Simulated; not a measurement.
**ZrN (doublet): one geometry, many settings**

Aim: run ZrN (doublet) at one geometry under a spread of methods and options, and see what each costs and gives.

Computed with an electronic-structure code, Gaussian basis. Level: the settings change from run to run.

21 further runs of the same task are left out: 8 for a known fault of the program, 3 that didn't finish, 10 set aside as unsound or not needed.

### 1 The geometry

The geometry is a PBE0/def2-TZVP stationary point (not a proven minimum) of the parent state, kept for this charge and spin. No spin-orbit coupling is included. Elements past krypton take def2 core potentials.

2 atoms, charge 0, spin multiplicity 2.

Atoms are counted from 1 here; the program's logs count them from 0.

Bond lengths: Zr1–N2 1.771 Å.

### 2 NEVPT2(1,2)/def2-SVP

in.yaml

```yaml
crystal:
  periodic: [false, false, false]
  atoms:
    - {symbol: Zr, position_ang: [0.000000, 0.000000, 0.000000]}
    - {symbol: N, position_ang: [0.000000, 0.000000, 1.771293]}
basis:
  gaussian: {orbitals: def2-SVP}
magnetization: {spin_polarized: false, initial_magnetization: 1}
correlation: {method: sc_nevpt2, electrons: outside_noble_gas, active_space: {window: {electrons: 1, orbitals: 2}}}
```

On the command line:

```
dft run in.yaml --threads 1 --pin off --events-out ev --progress --plain --max-ram 2393MiB
```

Log:

```text
Functional definition: HF
  name "HF"
  cite "Fock, Z. Phys. 61, 126 (1930) doi:10.1007/BF01340294"
  parent pbe
  exchange = exact_x
  correlation = 0
470 factors; integrals over basis functions are off by at most 9.2e-4 eV
mean field evaluation 1: about -2727.9753 eV, gradient 7.4e1 eV
mean field evaluation 2: about -2727.9816 eV, gradient 7.4e1 eV
mean field evaluation 4: about -2742.0294 eV, gradient 1.7e1 eV
mean field evaluation 8: about -2742.9055 eV, gradient 5.4e-1 eV
mean field evaluation 16: about -2742.9115 eV, gradient 2.1e-6 eV
mean field evaluation 32: about -2740.1132 eV, gradient 2.3e-6 eV
mean field evaluation 64: about -2742.0508 eV, gradient 9.5e-1 eV
mean field evaluation 96: about -2734.4667 eV, gradient 8.3e0 eV
mean field evaluation 128: about -2740.0127 eV, gradient 4.0e0 eV
mean field evaluation 160: about -2742.9094 eV, gradient 2.9e-1 eV
mean field -2742.91152173 eV, -100.8001392115 hartree, gradient 2.1e-6 eV, S^2 0.750000; 14 other end points of the search recorded, 0 dependent functions left out
reference -2742.91152173 eV, -100.8001392115 hartree; 10, 9 occupied and 35, 36 virtual orbitals, 470 factors
state -2742.91152173 eV, -100.8001392115 hartree
state -2742.91152173 eV, -100.8001392115 hartree; corrected -2751.30538589 eV, -101.1086080295 hartree
state -2742.09647603 eV, -100.7701868343 hartree
state -2742.09647603 eV, -100.7701868343 hartree; corrected -2748.80834585 eV, -101.0168435010 hartree
state -2742.91152173 eV, -100.8001392115 hartree; corrected -2751.30538589 eV, -101.1086080295 hartree
WARN: 1 active orbitals are nearly empty or full. The corrections depend on them more than the energy does, and are more stable in an active space without them
Total energy: -2751.30538589 eV, -101.1086080295 hartree
```

Run time: 3.6 s. Hardware: 1 thread of Arm Neoverse V2, shared host.

From the report: 1 determinant; active occupations 1.00, 0.00. The report marks this result as in doubt.

### 3 NEVPT2(7,5)/def2-SVP

Edit in.yaml of step 2 so:

```diff
@@ -8,2 +8,2 @@
 magnetization: {spin_polarized: false, initial_magnetization: 1}
-correlation: {method: sc_nevpt2, electrons: outside_noble_gas, active_space: {window: {electrons: 1, orbitals: 2}}}
+correlation: {method: sc_nevpt2, electrons: outside_noble_gas, active_space: {window: {electrons: 7, orbitals: 5}}}
```

Same command.

Log (excerpt; [...] marks lines left out):

```text
Functional definition: HF
  name "HF"
  cite "Fock, Z. Phys. 61, 126 (1930) doi:10.1007/BF01340294"
  parent pbe
[...]
470 factors; integrals over basis functions are off by at most 9.2e-4 eV
[...]
mean field -2742.91152173 eV, -100.8001392115 hartree, gradient 2.1e-6 eV, S^2 0.750000; 14 other end points of the search recorded, 0 dependent functions left out
reference -2742.91152173 eV, -100.8001392115 hartree; 10, 9 occupied and 35, 36 virtual orbitals, 470 factors
state -2743.80103930 eV, -100.8328283790 hartree
state -2743.80103930 eV, -100.8328283790 hartree; corrected -2750.46015576 eV, -101.0775463954 hartree
Total energy: -2750.46015576 eV, -101.0775463954 hartree
```

It took 3.1 s on 1 thread of Arm Neoverse V2, shared host.

From the report: 24 determinants; active occupations 2.00, 2.00, 1.90, 1.00, 0.10.

### 4 CCSD on ROHF/def2-SVP

Edit in.yaml of step 3 so:

```diff
@@ -8,2 +8,4 @@
 magnetization: {spin_polarized: false, initial_magnetization: 1}
-correlation: {method: sc_nevpt2, electrons: outside_noble_gas, active_space: {window: {electrons: 7, orbitals: 5}}}
+correlation: {method: ccsd, electrons: valence}
+scf: {lower_state_search: full}
+output: {forces: true}
```

The command is unchanged.

Log (excerpt; [...] marks lines left out):

```text
Functional definition: HF
  name "HF"
  cite "Fock, Z. Phys. 61, 126 (1930) doi:10.1007/BF01340294"
  parent pbe
[...]
470 factors; integrals over basis functions are off by at most 9.2e-4 eV
[...]
mean field -2742.91152173 eV, -100.8001392115 hartree, gradient 2.1e-6 eV, S^2 0.750000; 29 other end points of the search recorded, 0 dependent functions left out
[...]
determinant -2742.91152173 eV, -100.8001392115 hartree, with singles and doubles -2754.02801882 eV, -101.2086629446 hartree
determinant -2742.09647603 eV, -100.7701868343 hartree, with singles and doubles -2752.67426475 eV, -101.1589133999 hartree
determinant -2742.00902460 eV, -100.7669730534 hartree, with singles and doubles -2753.91562892 eV, -101.2045326918 hartree
determinant -2741.92718646 eV, -100.7639655575 hartree, with singles and doubles -2752.87856423 eV, -101.1664212673 hartree
[...]
determinant -2742.00902460 eV, -100.7669730534 hartree, with singles and doubles -2754.05082136 eV, -101.2095009222 hartree
unrestricted determinant -2743.16366098 eV, -100.8094051579 hartree, S^2 1.3534
1 core orbitals not correlated: weight in the atoms' cores, before any rotation towards them, 1.000 or more for the frozen orbitals, at most 0.000 for the correlated occupied ones
reference -2742.91152173 eV, -100.8001392115 hartree; 9, 8 occupied and 35, 36 virtual orbitals, 470 factors
second order -12.16792014 eV of doubles, -0.00808694 eV of singles
cycle   1  -11.11256088 eV  change   -3.5e-6 eV  update   1.4e-6
[...]
cycle   3  -11.11256180 eV  change   -1.0e-6 eV  update   5.1e-7
[...]
Total energy: -2754.02408354 eV, -101.2085183254 hartree
Atom 0 at     0.000000     0.000000     0.000000 Å, force     0.000000     0.000000     3.320414 eV/Å
Atom 1 at     0.000000     0.000000     1.771293 Å, force     0.000000     0.000000    -3.320414 eV/Å
Dipole moment:    -0.000000     0.000000    -0.945218 e Å
```

It took 17 s on 1 thread of Arm Neoverse V2, shared host.

From the report: correlation -11.1126 eV; T1 0.035; largest double amplitude 0.08.

### 5 BCCD(T) on ROHF/def2-SVP

in.yaml

```yaml
crystal:
  periodic: [false, false, false]
  atoms:
    - {symbol: Zr, position_ang: [0.000000, 0.000000, 0.000000]}
    - {symbol: N, position_ang: [0.000000, 0.000000, 1.771293]}
basis:
  gaussian: {orbitals: def2-SVP, point_charges: [{charge: -0.50, position_ang: [3.592, 0.412, -0.560]}]}
magnetization: {spin_polarized: false, initial_magnetization: 1}
correlation: {method: bccd_t, electrons: valence}
scf: {lower_state_search: light}
output: {forces: true}
```

Launched as before.

Log (excerpt; [...] marks lines left out):

```text
Functional definition: HF
  name "HF"
  cite "Fock, Z. Phys. 61, 126 (1930) doi:10.1007/BF01340294"
  parent pbe
[...]
470 factors; integrals over basis functions are off by at most 9.2e-4 eV
[...]
mean field -2743.37755281 eV, -100.8172655377 hartree, gradient 1.0e-5 eV, S^2 0.750000; 15 other end points of the search recorded, 0 dependent functions left out
[...]
determinant -2743.37755281 eV, -100.8172655377 hartree, with singles and doubles -2754.42038012 eV, -101.2230819564 hartree
determinant -2742.39822047 eV, -100.7812757380 hartree, with singles and doubles -2752.90144177 eV, -101.1672620014 hartree
determinant -2742.34508324 eV, -100.7793229807 hartree, with singles and doubles -2754.32148381 eV, -101.2194475839 hartree
determinant -2742.33167280 eV, -100.7788301562 hartree, with singles and doubles -2753.24087656 eV, -101.1797359999 hartree
[...]
determinant -2742.34508324 eV, -100.7793229807 hartree, with singles and doubles -2754.44602544 eV, -101.2240244043 hartree
unrestricted determinant -2743.60215391 eV, -100.8255194759 hartree, S^2 1.3114
1 core orbitals not correlated: weight in the atoms' cores, before any rotation towards them, 1.000 or more for the frozen orbitals, at most 0.000 for the correlated occupied ones
reference -2743.37755281 eV, -100.8172655377 hartree; 9, 8 occupied and 35, 36 virtual orbitals, 470 factors
second order -12.05042620 eV of doubles, -0.00784079 eV of singles
cycle   1  -10.83432830 eV  change    2.0e-1 eV  update   5.2e-2
[...]
cycle  21  -10.93999190 eV  change    6.8e-7 eV  update   5.8e-7
perturbative correction -0.82914164 eV, -0.0304703933 hartree
[...]
Total energy: -2755.14668635 eV, -101.2497732179 hartree
Atom 0 at     0.000000     0.000000     0.000000 Å, force     0.487845     0.055956     2.131409 eV/Å
Atom 1 at     0.000000     0.000000     1.771293 Å, force    -0.164135    -0.018826    -2.100938 eV/Å
Dipole moment:     0.441932     0.050689    -0.934194 e Å
```

Wall time 21 s (1 thread of Arm Neoverse V2, shared host); peak memory 0.25 GiB.

From the report: correlation -11.7691 eV; largest double amplitude 0.08.

### 6 BCCD(T) on UHF/def2-mTZVP

in.yaml

```yaml
crystal:
  periodic: [false, false, false]
  atoms:
    - {symbol: Zr, position_ang: [0.000000, 0.000000, 0.000000]}
    - {symbol: N, position_ang: [0.000000, 0.000000, 1.771293]}
basis:
  gaussian: {orbitals: def2-mTZVP}
magnetization: {spin_polarized: true, initial_magnetization: 1}
correlation: {method: bccd_t, electrons: outside_noble_gas}
```

Launched as before.

Log (excerpt; [...] marks lines left out):

```text
Functional definition: HF
  name "HF"
  cite "Fock, Z. Phys. 61, 126 (1930) doi:10.1007/BF01340294"
  parent pbe
[...]
542 factors; integrals over basis functions are off by at most 5.2e-4 eV
[...]
mean field -2744.98944496 eV, -100.8765014817 hartree, gradient 2.9e-6 eV, S^2 1.402610; 51 other end points of the search recorded, 0 dependent functions left out
determinant -2744.98944496 eV, -100.8765014817 hartree, with singles and doubles -2752.16511360 eV, -101.1402024403 hartree
determinant -2744.74186672 eV, -100.8674031492 hartree, with singles and doubles -2750.35387309 eV, -101.0736405791 hartree
determinant -2744.69478355 eV, -100.8656728746 hartree, with singles and doubles -2752.18346960 eV, -101.1408770108 hartree
determinant -2744.41552119 eV, -100.8554101722 hartree, with singles and doubles -2750.01444842 eV, -101.0611669528 hartree
[...]
determinant -2741.55685808 eV, -100.7503562404 hartree, with singles and doubles -2747.16093011 eV, -100.9563020891 hartree
determinant -2744.98944496 eV, -100.8765014817 hartree, with singles and doubles -2752.18014459 eV, -101.1407548191 hartree
determinant -2744.69478355 eV, -100.8656728746 hartree, with singles and doubles -2752.17627175 eV, -101.1406124947 hartree
5 core orbitals not correlated: weight in the atoms' cores, before any rotation towards them, 0.963 or more for the frozen orbitals, at most 0.031 for the correlated occupied ones
reference -2744.69478355 eV, -100.8656728746 hartree; 5, 4 occupied and 42, 43 virtual orbitals, 542 factors
second order -7.67915072 eV of doubles, -0.00000000 eV of singles
cycle   1  -7.17146135 eV  change    3.1e-1 eV  update   5.7e-2
[...]
cycle  18  -7.38796367 eV  change    2.3e-6 eV  update   2.2e-6
perturbative correction -0.64801107 eV, -0.0238139677 hartree
Total energy: -2752.73075830 eV, -101.1609894994 hartree
```

Run time: 22 s. Hardware: 1 thread of Arm Neoverse V2, shared host.

From the report: ⟨S²⟩ of the determinant 1.019 (pure doublet: 0.75); correlation -8.0360 eV; largest double amplitude 0.04.

### 7 CCSDT on ROHF/def2-SVP

in.yaml

```yaml
crystal:
  periodic: [false, false, false]
  atoms:
    - {symbol: Zr, position_ang: [0.000000, 0.000000, 0.000000]}
    - {symbol: N, position_ang: [0.000000, 0.000000, 1.771293]}
basis:
  gaussian: {orbitals: def2-SVP}
magnetization: {spin_polarized: false, initial_magnetization: 1}
hamiltonian: {pseudopotentials: {relativity: none}}
correlation: {method: ccsdt, electrons: outside_noble_gas}
accuracy: high
scf: {lower_state_search: full}
output: {forces: true}
```

Launched as before.

Log (excerpt; [...] marks lines left out):

```text
Functional definition: HF
  name "HF"
  cite "Fock, Z. Phys. 61, 126 (1930) doi:10.1007/BF01340294"
  parent pbe
[...]
900 factors; integrals over basis functions are off by at most 2.8e-9 eV
[...]
mean field -2742.91158544 eV, -100.8001415528 hartree, gradient 4.1e-8 eV, S^2 0.750000; 29 other end points of the search recorded, 0 dependent functions left out
[...]
determinant -2742.91158544 eV, -100.8001415528 hartree, with singles and doubles -2750.34483357 eV, -101.0733083831 hartree
determinant -2742.09652798 eV, -100.7701887434 hartree, with singles and doubles -2748.75720895 eV, -101.0149642542 hartree
determinant -2742.00908289 eV, -100.7669751958 hartree, with singles and doubles -2750.22773145 eV, -101.0690049595 hartree
determinant -2741.92725130 eV, -100.7639679403 hartree, with singles and doubles -2749.26781415 eV, -101.0337286495 hartree
[...]
determinant -2742.00908289 eV, -100.7669751958 hartree, with singles and doubles -2750.32834538 eV, -101.0727024534 hartree
unrestricted determinant -2743.16371967 eV, -100.8094073147 hartree, S^2 1.3534
5 core orbitals not correlated: weight in the atoms' cores, before any rotation towards them, 0.972 or more for the frozen orbitals, at most 0.022 for the correlated occupied ones
reference -2742.91158544 eV, -100.8001415528 hartree; 5, 4 occupied and 35, 36 virtual orbitals, 900 factors
second order -8.38772247 eV of doubles, -0.00432373 eV of singles
cycle   1  -6.46078779 eV  change     1.9e0 eV  update   2.6e-1
[...]
cycle  36  -7.96855457 eV  change   1.1e-10 eV  update  8.9e-10
[...]
Total energy: -2750.88014001 eV, -101.0929805319 hartree
Atom 0 at     0.000000     0.000000     0.000000 Å, force     0.000000    -0.000000     2.130903 eV/Å
Atom 1 at     0.000000     0.000000     1.771293 Å, force    -0.000000     0.000000    -2.130903 eV/Å
Dipole moment:    -0.000000    -0.000000    -0.876298 e Å
```

Wall time 2.8 min (1 thread of Arm Neoverse V2, shared host); peak memory 1.1 GiB.

From the report: correlation -7.9686 eV; T1 0.041; largest double amplitude 0.09.

### 8 The runs in one table

 † marks a result that the program doubts.

```csv
level,correlated,functions,energy (eV),time
"NEVPT2(1,2)/def2-SVP †",outside noble gas,45,-2751.3054,3.6 s
"NEVPT2(7,5)/def2-SVP",outside noble gas,45,-2750.4602,3.1 s
CCSD on ROHF/def2-SVP,valence,45,-2754.0241,17 s
BCCD(T) on ROHF/def2-SVP (beside a point charge),valence,45,-2755.1467,21 s
BCCD(T) on UHF/def2-mTZVP,outside noble gas,52,-2752.7308,22 s
CCSDT on ROHF/def2-SVP,outside noble gas,45,-2750.8801,2.8 min
```

### 9 Summary of results

| quantity | value |
| --- | --- |
| runs | 6 |
| quickest | NEVPT2(7,5)/def2-SVP, 3.1 s |
| slowest | CCSDT on ROHF/def2-SVP, 2.8 min |

What this shows: Total energies in different bases, with other cores or another treatment of relativity can't be set against each other. CCSDT on ROHF/def2-SVP took 55 times as long as NEVPT2(7,5)/def2-SVP; the jobs differ in more than the method.
